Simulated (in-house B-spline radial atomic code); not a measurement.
# Md⁵⁶⁺: excited configurations

Aim: the energies of several excited configurations of Md⁵⁶⁺ above a reference configuration, each from its own self-consistent run.

Method: Dirac-Hartree-Fock, average of configuration, Fermi nucleus, basis-set limit. Code: in-house B-spline radial atomic code version 1.

**1. The atom as given**

```
element       : mendelevium (Z = 101)
charge        : +56
electrons     : 45
configuration : [Kr] 4d9
Hamiltonian   : Dirac-Coulomb
nucleus       : Fermi, rms radius 5.892 fm
```

The outer shells:

[Kr] 4d9
```
[Kr] core
4d [↑↓][↑↓][↑↓][↑↓][↑ ]
```

The boxes draw the filling by Hund's rule, which heavy ions in jj coupling don't follow; these runs average over all states of the configuration.

Settings, as recorded:

```ini
Z = 101
electrons = 45.0
configuration = [Kr] 4d9
hamiltonian = dirac
method = hf
spin_polarised = False
nucleus = fermi
rms_radius = 5.892056891708521
mass_number = 258
atomic_mass = 258.098433634
speed_of_light = 137.035999084
```

The reference is known from an earlier run: -33471.819939 hartree in all. Up to eight levels, counted from the top:

```tsv
orbital	occupation	energy (eV)	<r> (bohr)
3p3/2	4	-8511.56	0.1375
3d3/2	4	-7862.86	0.1181
3d5/2	6	-7578.69	0.1237
4s1/2	2	-4675.86	0.2589
4p1/2	2	-4476.05	0.2542
4p3/2	4	-3994.34	0.2838
4d3/2	3.6	-3691.40	0.2718
4d5/2	5.4	-3600.00	0.2799
```

**2. Configuration [Kr] 4d8 5s1**

Changes to the settings of step 1:

```diff
@@ -2,3 +2,3 @@
 electrons = 45.0
-configuration = [Kr] 4d9
+configuration = [Kr] 4d8 5s1
 hamiltonian = dirac
```

Main fields of the result record, rounded:

```text
{
  "status": "converged",
  "scf [iteration, energy, orbital gradient]": [
    [1, -33276.7385278, 14.3],
    [2, -33430.2955192, 1.66],
    [3, -33433.1902902, 0.706],
    [4, -33433.7132287, 0.299],
    [5, -33433.825649, 0.0465],
    [6, -33433.8282931, 0.000376],
    [7, -33433.8282932, 8.55e-06],
    [8, -33433.8282932, 1.15e-07]
  ],
  "energy [hartree]": {"total": -33433.8282932, "kinetic": 43986.7301843, "nuclear": -83628.1215135, "coulomb": 6633.87672796, "exact_exchange": -426.313691909},
  "breit [hartree]": {"gaunt": 57.85454, "retardation": -5.924814, "frequency_dependence": -1.584442},
  "qed [hartree]": {"self_energy": 51.61766, "uehling": -15.03851, "wichmann_kroll": 0.8812702},
  "recoil [hartree]": 0.04011683,
  "total_with_corrections [hartree]": -33345.9824648,
  "orbitals [hartree, bohr; first row names the columns]": [
    ["name", "occ", "eps", "<r>"],
    ["1s1/2", 2.0, -5500.7708, 0.011811],
    ["2s1/2", 2.0, -1162.5957, 0.048629],
    ["2p1/2", 2.0, -1127.6687, 0.038825],
    ["2p3/2", 4.0, -901.11499, 0.05031],
    ["3s1/2", 2.0, -384.8404, 0.1262],
    ["3p1/2", 2.0, -369.07427, 0.11785],
    ["3p3/2", 4.0, -314.00433, 0.13742],
    ["3d3/2", 4.0, -290.20636, 0.11798],
    ["3d5/2", 6.0, -279.74693, 0.12358],
    ["4s1/2", 2.0, -172.66083, 0.25837],
    ["4p1/2", 2.0, -165.24204, 0.25365],
    ["4p3/2", 4.0, -147.45278, 0.28326],
    ["4d3/2", 3.2, -136.44763, 0.27103],
    ["4d5/2", 4.8, -133.06945, 0.27908],
    ["5s1/2", 1.0, -95.598624, 0.451]
  ],
  "sum_r [bohr^k]": {"-1": 828.3244, "1": 7.465859, "2": 1.937708},
  "energy_minus_base [hartree]": 37.9916463,
  "energy_minus_base_with_corrections [hartree]": 38.048531
}
```

Wall time 0.56 s (1 thread, shared host).

energy_minus_base is the energy less that of the reference run.

Radial density 4πr²n(r) and radial functions P(r) = rR(r):

```tsv
r (bohr)	4πr²n	4d5/2	5s1/2
0.00111	43.71	0.0001	0.2853
0.00162	66.16	0.0002	0.3438
0.00238	95.79	0.0007	0.3997
0.00348	128.5	0.0020	0.4361
0.00510	156.3	0.0058	0.4277
0.00748	166.5	0.0164	0.3364
0.0110	154.7	0.0450	0.1234
0.0161	143.4	0.1153	-0.2053
0.0236	166.4	0.2746	-0.5435
0.0345	199.4	0.5797	-0.6185
0.0506	177.4	1.0343	-0.1384
0.0741	166.4	1.3845	0.6828
0.109	185.7	1.0082	0.7373
0.159	102.6	-0.4614	-0.5685
0.233	86.46	-1.9972	-1.1014
0.342	52.20	-1.8189	0.8844
0.501	7.826	-0.5996	1.8111
0.735	0.3623	-0.0547	0.5760
1.08	0.001003	-0.0008	0.0316
1.58	2.586e-08	0.0000	0.0002
```

Clear maxima of the radial density (full grid of the record): 0.0075, 0.035, 0.11, 0.23 bohr.

X-ray form factor of the spherical density:

```tsv
sinθ/λ (1/Å)	f (electrons)
0	45.000
0.1	44.858
0.2	44.435
0.3	43.747
0.4	42.814
0.6	40.340
0.8	37.294
1	33.979
1.4	27.547
1.8	22.344
2.5	16.621
4	10.590
6	5.998
```

**3. [Kr] 4d8 5g1**

Changes to the settings of step 2:

```diff
@@ -2,3 +2,3 @@
 electrons = 45.0
-configuration = [Kr] 4d8 5s1
+configuration = [Kr] 4d8 5g1
 hamiltonian = dirac
```

Result record:

```text
{
  "status": "converged",
  "scf [iteration, energy, orbital gradient]": [
    [1, -33247.182176, 14.4],
    [2, -33402.069014, 1.66],
    [3, -33404.924109, 0.709],
    [4, -33405.4409531, 0.301],
    [5, -33405.5526044, 0.046],
    [6, -33405.5551637, 0.000352],
    [7, -33405.5551639, 9.94e-06],
    [8, -33405.5551639, 1.51e-07]
  ],
  "energy [hartree]": {"total": -33405.5551639, "kinetic": 43930.6182267, "nuclear": -83537.5863696, "coulomb": 6627.11038338, "exact_exchange": -425.697404346},
  "breit [hartree]": {"gaunt": 57.74133, "retardation": -5.909623, "frequency_dependence": -1.586328},
  "qed [hartree]": {"self_energy": 51.51369, "uehling": -15.00688, "wichmann_kroll": 0.8795578},
  "recoil [hartree]": 0.04015273,
  "total_with_corrections [hartree]": -33317.8832702,
  "orbitals [hartree, bohr; first row names the columns]": [
    ["name", "occ", "eps", "<r>"],
    ["1s1/2", 2.0, -5501.3209, 0.011811],
    ["2s1/2", 2.0, -1162.921, 0.048627],
    ["2p1/2", 2.0, -1128.0638, 0.038821],
    ["2p3/2", 4.0, -901.46055, 0.050305],
    ["3s1/2", 2.0, -384.9503, 0.12618],
    ["3p1/2", 2.0, -369.2366, 0.11782],
    ["3p3/2", 4.0, -314.12627, 0.13737],
    ["3d3/2", 4.0, -290.37345, 0.11793],
    ["3d5/2", 6.0, -279.90196, 0.12352],
    ["4s1/2", 2.0, -172.57902, 0.25837],
    ["4p1/2", 2.0, -165.22073, 0.25358],
    ["4p3/2", 4.0, -147.41993, 0.28312],
    ["4d3/2", 3.2, -136.44204, 0.27093],
    ["4d5/2", 4.8, -133.0603, 0.27897],
    ["5g7/2", 0.44444, -67.401465, 0.44874],
    ["5g9/2", 0.55556, -67.256671, 0.45069]
  ],
  "sum_r [bohr^k]": {"-1": 827.4273, "1": 7.462332, "2": 1.931567},
  "energy_minus_base [hartree]": 66.2647756,
  "energy_minus_base_with_corrections [hartree]": 66.1477255
}
```

It took 0.71 s on 1 thread, shared host.

**4. Configuration [Ar] 3d9 4s2 4p6 4d9 7g1**

Changes to the settings of step 3:

```diff
@@ -2,3 +2,3 @@
 electrons = 45.0
-configuration = [Kr] 4d8 5g1
+configuration = [Ar] 3d9 4s2 4p6 4d9 7g1
 hamiltonian = dirac
```

Result record:

```text
{
  "status": "converged",
  "scf [iteration, energy, orbital gradient]": [
    [1, -33063.4983851, 36.7],
    [2, -32829.9503543, 29.5],
    [3, -33208.9007852, 4.18],
    [4, -33217.1537756, 3.08],
    [5, -33222.8747616, 1.05],
    [6, -33223.8853821, 0.428],
    [7, -33224.0725903, 0.0897],
    [8, -33224.0767368, 0.00752],
    [9, -33224.0767899, 0.00239],
    [10, -33224.076793, 0.000337],
    [11, -33224.0767931, 0.000105],
    [12, -33224.0767931, 2.55e-05],
    [13, -33224.0767931, 2.84e-06],
    [14, -33224.0767931, 6.22e-07]
  ],
  "energy [hartree]": {"total": -33224.0767931, "kinetic": 43752.7271745, "nuclear": -83033.7283741, "coulomb": 6475.04191687, "exact_exchange": -418.117510398},
  "breit [hartree]": {"gaunt": 57.40999, "retardation": -5.875465, "frequency_dependence": -1.58513},
  "qed [hartree]": {"self_energy": 51.53422, "uehling": -15.01323, "wichmann_kroll": 0.8799282},
  "recoil [hartree]": 0.04006372,
  "total_with_corrections [hartree]": -33136.6864159,
  "orbitals [hartree, bohr; first row names the columns]": [
    ["name", "occ", "eps", "<r>"],
    ["1s1/2", 2.0, -5506.4035, 0.011811],
    ["2s1/2", 2.0, -1167.9021, 0.048613],
    ["2p1/2", 2.0, -1133.09, 0.03881],
    ["2p3/2", 4.0, -906.39114, 0.050278],
    ["3s1/2", 2.0, -388.49347, 0.12589],
    ["3p1/2", 2.0, -372.85931, 0.11751],
    ["3p3/2", 4.0, -317.42328, 0.13696],
    ["3d3/2", 3.6, -277.76901, 0.10949],
    ["3d5/2", 5.4, -267.22579, 0.11498],
    ["4s1/2", 2.0, -174.63944, 0.25726],
    ["4p1/2", 2.0, -167.36172, 0.25233],
    ["4p3/2", 4.0, -149.34682, 0.28162],
    ["4d3/2", 3.6, -154.93749, 0.27706],
    ["4d5/2", 5.4, -151.48205, 0.28511],
    ["7g7/2", 0.44444, -34.279005, 1.0669],
    ["7g9/2", 0.55556, -34.213978, 1.0696]
  ],
  "sum_r [bohr^k]": {"-1": 822.4387, "1": 8.200384, "2": 3.054953},
  "energy_minus_base [hartree]": 247.743146,
  "energy_minus_base_with_corrections [hartree]": 247.34458
}
```

Wall time 1.2 s (1 thread, shared host).

**5. Configuration [Kr] 4d8 4f1**

Changes to the settings of step 4:

```diff
@@ -2,3 +2,3 @@
 electrons = 45.0
-configuration = [Ar] 3d9 4s2 4p6 4d9 7g1
+configuration = [Kr] 4d8 4f1
 hamiltonian = dirac
```

Result record:

```text
{
  "status": "converged",
  "scf [iteration, energy, orbital gradient]": [
    [1, -33297.7328511, 14.3],
    [2, -33453.6817463, 1.7],
    [3, -33456.854085, 0.717],
    [4, -33457.4207568, 0.302],
    [5, -33457.5406747, 0.0486],
    [6, -33457.543686, 0.000406],
    [7, -33457.5436862, 1.02e-05],
    [8, -33457.5436862, 1.19e-07]
  ],
  "energy [hartree]": {"total": -33457.5436862, "kinetic": 43980.2153992, "nuclear": -83697.9163137, "coulomb": 6687.88767793, "exact_exchange": -427.730449622},
  "breit [hartree]": {"gaunt": 57.78451, "retardation": -5.919873, "frequency_dependence": -1.585264},
  "qed [hartree]": {"self_energy": 51.50499, "uehling": -15.00506, "wichmann_kroll": 0.879451},
  "recoil [hartree]": 0.04002417,
  "total_with_corrections [hartree]": -33369.8449139,
  "orbitals [hartree, bohr; first row names the columns]": [
    ["name", "occ", "eps", "<r>"],
    ["1s1/2", 2.0, -5499.7051, 0.011811],
    ["2s1/2", 2.0, -1161.2424, 0.048626],
    ["2p1/2", 2.0, -1126.3993, 0.03882],
    ["2p3/2", 4.0, -899.78004, 0.050304],
    ["3s1/2", 2.0, -383.36192, 0.12624],
    ["3p1/2", 2.0, -367.63461, 0.11788],
    ["3p3/2", 4.0, -312.59632, 0.13749],
    ["3d3/2", 4.0, -288.79243, 0.11804],
    ["3d5/2", 6.0, -278.33536, 0.12365],
    ["4s1/2", 2.0, -171.63004, 0.25905],
    ["4p1/2", 2.0, -164.25891, 0.25431],
    ["4p3/2", 4.0, -146.58762, 0.28402],
    ["4d3/2", 3.2, -135.57381, 0.27198],
    ["4d5/2", 4.8, -132.22295, 0.28007],
    ["4f5/2", 0.42857, -119.96282, 0.25198],
    ["4f7/2", 0.57143, -118.93882, 0.25551]
  ],
  "sum_r [bohr^k]": {"-1": 829.0147, "1": 7.283472, "2": 1.791734},
  "energy_minus_base [hartree]": 14.2762533,
  "energy_minus_base_with_corrections [hartree]": 14.1860818
}
```

It took 0.68 s on 1 thread, shared host.

**6. Configuration [Ar] 3d9 4s2 4p6 4d9 5g1**

Changes to the settings of step 5:

```diff
@@ -2,3 +2,3 @@
 electrons = 45.0
-configuration = [Kr] 4d8 4f1
+configuration = [Ar] 3d9 4s2 4p6 4d9 5g1
 hamiltonian = dirac
```

Result record:

```text
{
  "status": "converged",
  "scf [iteration, energy, orbital gradient]": [
    [1, -33097.1719139, 36.6],
    [2, -32863.2024277, 29.3],
    [3, -33241.9760431, 4.12],
    [4, -33250.3479053, 3.07],
    [5, -33256.0658396, 1.04],
    [6, -33257.0760225, 0.429],
    [7, -33257.2648221, 0.0911],
    [8, -33257.2690249, 0.00738],
    [9, -33257.2690775, 0.00241],
    [10, -33257.2690808, 0.000341],
    [11, -33257.2690809, 0.000106],
    [12, -33257.2690809, 2.56e-05],
    [13, -33257.2690809, 2.89e-06],
    [14, -33257.2690809, 6.4e-07]
  ],
  "energy [hartree]": {"total": -33257.2690809, "kinetic": 43785.546908, "nuclear": -83150.8454057, "coulomb": 6526.58042008, "exact_exchange": -418.551003263},
  "breit [hartree]": {"gaunt": 57.40872, "retardation": -5.875615, "frequency_dependence": -1.584898},
  "qed [hartree]": {"self_energy": 51.53307, "uehling": -15.01302, "wichmann_kroll": 0.8799159},
  "recoil [hartree]": 0.04014281,
  "total_with_corrections [hartree]": -33169.8807654,
  "orbitals [hartree, bohr; first row names the columns]": [
    ["name", "occ", "eps", "<r>"],
    ["1s1/2", 2.0, -5505.2404, 0.011811],
    ["2s1/2", 2.0, -1166.7288, 0.048613],
    ["2p1/2", 2.0, -1131.9193, 0.038809],
    ["2p3/2", 4.0, -905.21706, 0.050278],
    ["3s1/2", 2.0, -387.30224, 0.12589],
    ["3p1/2", 2.0, -371.66979, 0.11751],
    ["3p3/2", 4.0, -316.23143, 0.13696],
    ["3d3/2", 3.6, -276.63464, 0.10952],
    ["3d5/2", 5.4, -266.09551, 0.11502],
    ["4s1/2", 2.0, -173.48933, 0.2574],
    ["4p1/2", 2.0, -166.21128, 0.25249],
    ["4p3/2", 4.0, -148.2267, 0.28189],
    ["4d3/2", 3.6, -153.7576, 0.27733],
    ["4d5/2", 5.4, -150.3052, 0.28541],
    ["5g7/2", 0.44444, -67.522634, 0.44713],
    ["5g9/2", 0.55556, -67.375044, 0.44911]
  ],
  "sum_r [bohr^k]": {"-1": 823.5983, "1": 7.58478, "2": 1.983864},
  "energy_minus_base [hartree]": 214.550859,
  "energy_minus_base_with_corrections [hartree]": 214.15023
}
```

Run time: 1.1 s. Hardware: 1 thread, shared host.

**7. All configurations in order**

| net move | configuration | energy above the reference (eV) | with Breit, QED, recoil (eV) | largest <r> (bohr) |
| --- | --- | --- | --- | --- |
| 4d → 4f | [Kr] 4d8 4f1 | 388.48 | 386.02 | 0.284 |
| 4d → 5s | [Kr] 4d8 5s1 | 1033.81 | 1035.35 | 0.451 |
| 4d → 5g | [Kr] 4d8 5g1 | 1803.16 | 1799.97 | 0.451 |
| 3d → 5g | [Ar] 3d9 4s2 4p6 4d9 5g1 | 5838.23 | 5827.32 | 0.449 |
| 3d → 7g | [Ar] 3d9 4s2 4p6 4d9 7g1 | 6741.43 | 6730.59 | 1.07 |

Quantum defects of the promoted electron, δ = n − ζ/√(−2ε) with ζ = 57 and ε its orbital energy in hartree:

| promotion | δ |
| --- | --- |
| 4d → 5s | 0.878 |
| 4d → 5g | 0.088 |
| 3d → 5g | 0.092 |
| 3d → 7g | 0.112 |

The energies run from 388.48 eV (4d → 4f) to 6741.43 eV (3d → 7g). 2 of them lie more than 2 % above the ionisation threshold that Koopmans' theorem gives (3600.00 eV), where such states can decay by emitting an electron. Two partly filled shells share a symmetry and can mix in the average, which may lower the energy, for: 3d → 5g; 3d → 7g. These are averages over configurations, without correlation, not spectroscopic levels.
